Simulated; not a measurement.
**AlGeNH (quartet): inputs that go wrong at a displaced geometry (v2)**

2 inputs are run for AlGeNH (quartet) as typed; the log has to tell whether the result can be used and what must change.

Method: the settings change from run to run; program: unnamed code, Gaussian basis.

32 further runs of the same task are left out: 16 that didn't finish, 16 set aside as unsound or not needed. Runs told in other sessions of the task aren't counted.

## Step 1: The geometry

The geometry is a PBE0/def2-TZVP stationary point (not a proven minimum) with its atoms shifted at random (size 0.100 Å). No spin-orbit coupling is included. The filled d shell of Ge may be among the frozen orbitals whatever the setting's name suggests.

4 atoms, charge 0, spin multiplicity 4.

Atoms are counted from 1 here; the program's logs count them from 0.

Bond lengths: Al1–N2 1.806 Å, Al1–H4 1.541 Å, N2–Ge3 1.881 Å. Angles: N2–Al1–H4 113.5°, Al1–N2–Ge3 159.5°.

## Step 2: Attempt 1

File in.yaml:

```yaml
crystal:
  periodic: [false, false, false]
  atoms:
    - {symbol: Al, position_ang: [0.076113, -0.014937, 2.511435]}
    - {symbol: N, position_ang: [-0.088761, -0.292525, 0.734991]}
    - {symbol: Ge, position_ang: [-0.012141, 0.041487, -1.114862]}
    - {symbol: H, position_ang: [0.070968, 1.475022, 2.903349]}
basis:
  gaussian: {orbitals: cc-pVDZ}
magnetization: {spin_polarized: false, initial_magnetization: 3}
hamiltonian: {xc: pbe}
correlation: {active_space: {window: {electrons: 5, orbitals: 5}}}
```

Started as:

```sh
$ dft run in.yaml --threads 1 --pin off --events-out ev --progress --plain --max-ram 2393MiB
```

Output:

```text
Error: invalid value for `correlation.active_space`: it starts from restricted Hartree–Fock orbitals; set hamiltonian.xc: hf without magnetization.spin_polarized
```

Wall time 0.03 s (1 thread of Intel Xeon at 2.80GHz, shared host).

Diagnosis: The run was refused. An active space is asked on a functional's orbitals. To mend it, start from Hartree-Fock.

## Step 3: Attempt 2

File in.yaml:

```yaml
crystal:
  periodic: [false, false, false]
  atoms:
    - {symbol: Al, position_ang: [0.076113, -0.014937, 2.511435]}
    - {symbol: N, position_ang: [-0.088761, -0.292525, 0.734991]}
    - {symbol: Ge, position_ang: [-0.012141, 0.041487, -1.114862]}
    - {symbol: H, position_ang: [0.070968, 1.475022, 2.903349]}
basis:
  gaussian: {orbitals: cc-pVDZ}
magnetization: {spin_polarized: false, initial_magnetization: 7}
hamiltonian: {xc: hf}
output: {forces: true, orbitals: {seedname: orbitals}}
```

Same command.

Output, shortened:

```text
Functional definition: HF
  name "HF"
  cite "Fock, Z. Phys. 61, 126 (1930) doi:10.1007/BF01340294"
  parent pbe
[...]
689 factors; integrals over basis functions are off by at most 9.1e-4 eV
[...]
mean field -64544.89271345 eV, -2371.9810571196 hartree, gradient 1.2e-5 eV, S^2 15.750000; 2 other end points of the search recorded, 0 dependent functions left out
[...]
reference -64544.89271345 eV, -2371.9810571196 hartree; 30, 23 occupied and 34, 41 virtual orbitals, 689 factors
Total energy: -64544.89271345 eV, -2371.9810571196 hartree
Atom 0 at     0.076113    -0.014937     2.511435 Å, force     0.503108    -0.512234     5.393414 eV/Å
Atom 1 at    -0.088761    -0.292525     0.734991 Å, force    -0.523972    -0.741706    -2.974952 eV/Å
Atom 2 at    -0.012141     0.041487    -1.114862 Å, force     0.063202     0.359817    -2.190955 eV/Å
Atom 3 at     0.070968     1.475022     2.903349 Å, force    -0.042338     0.894123    -0.227507 eV/Å
Dipole moment:    -0.072244    -0.131576    -1.446705 e Å
```

It took 3.2 s on 1 thread of Intel Xeon at 2.80GHz, shared host.

What is wrong: The run converged, which proves nothing about the input. Far too many unpaired electrons are asked for. Its energy belongs to the state of multiplicity 8, not to the quartet that was meant. Fix: set initial_magnetization to that of the wanted state.

## Step 4: Summary

| attempt | level | ended | cause | time |
| --- | --- | --- | --- | --- |
| 1 | CASSCF(5,5)/cc-pVDZ | refused | an active space is asked on a functional's orbitals | 0.03 s |
| 2 | HF (ROHF)/cc-pVDZ | converged | far too many unpaired electrons are asked for | 3.2 s |

1 refused, 1 converged. The input that converges on a wrong geometry or spin is the dangerous one: no error points at it, so geometry and ⟨S²⟩ have to be checked.
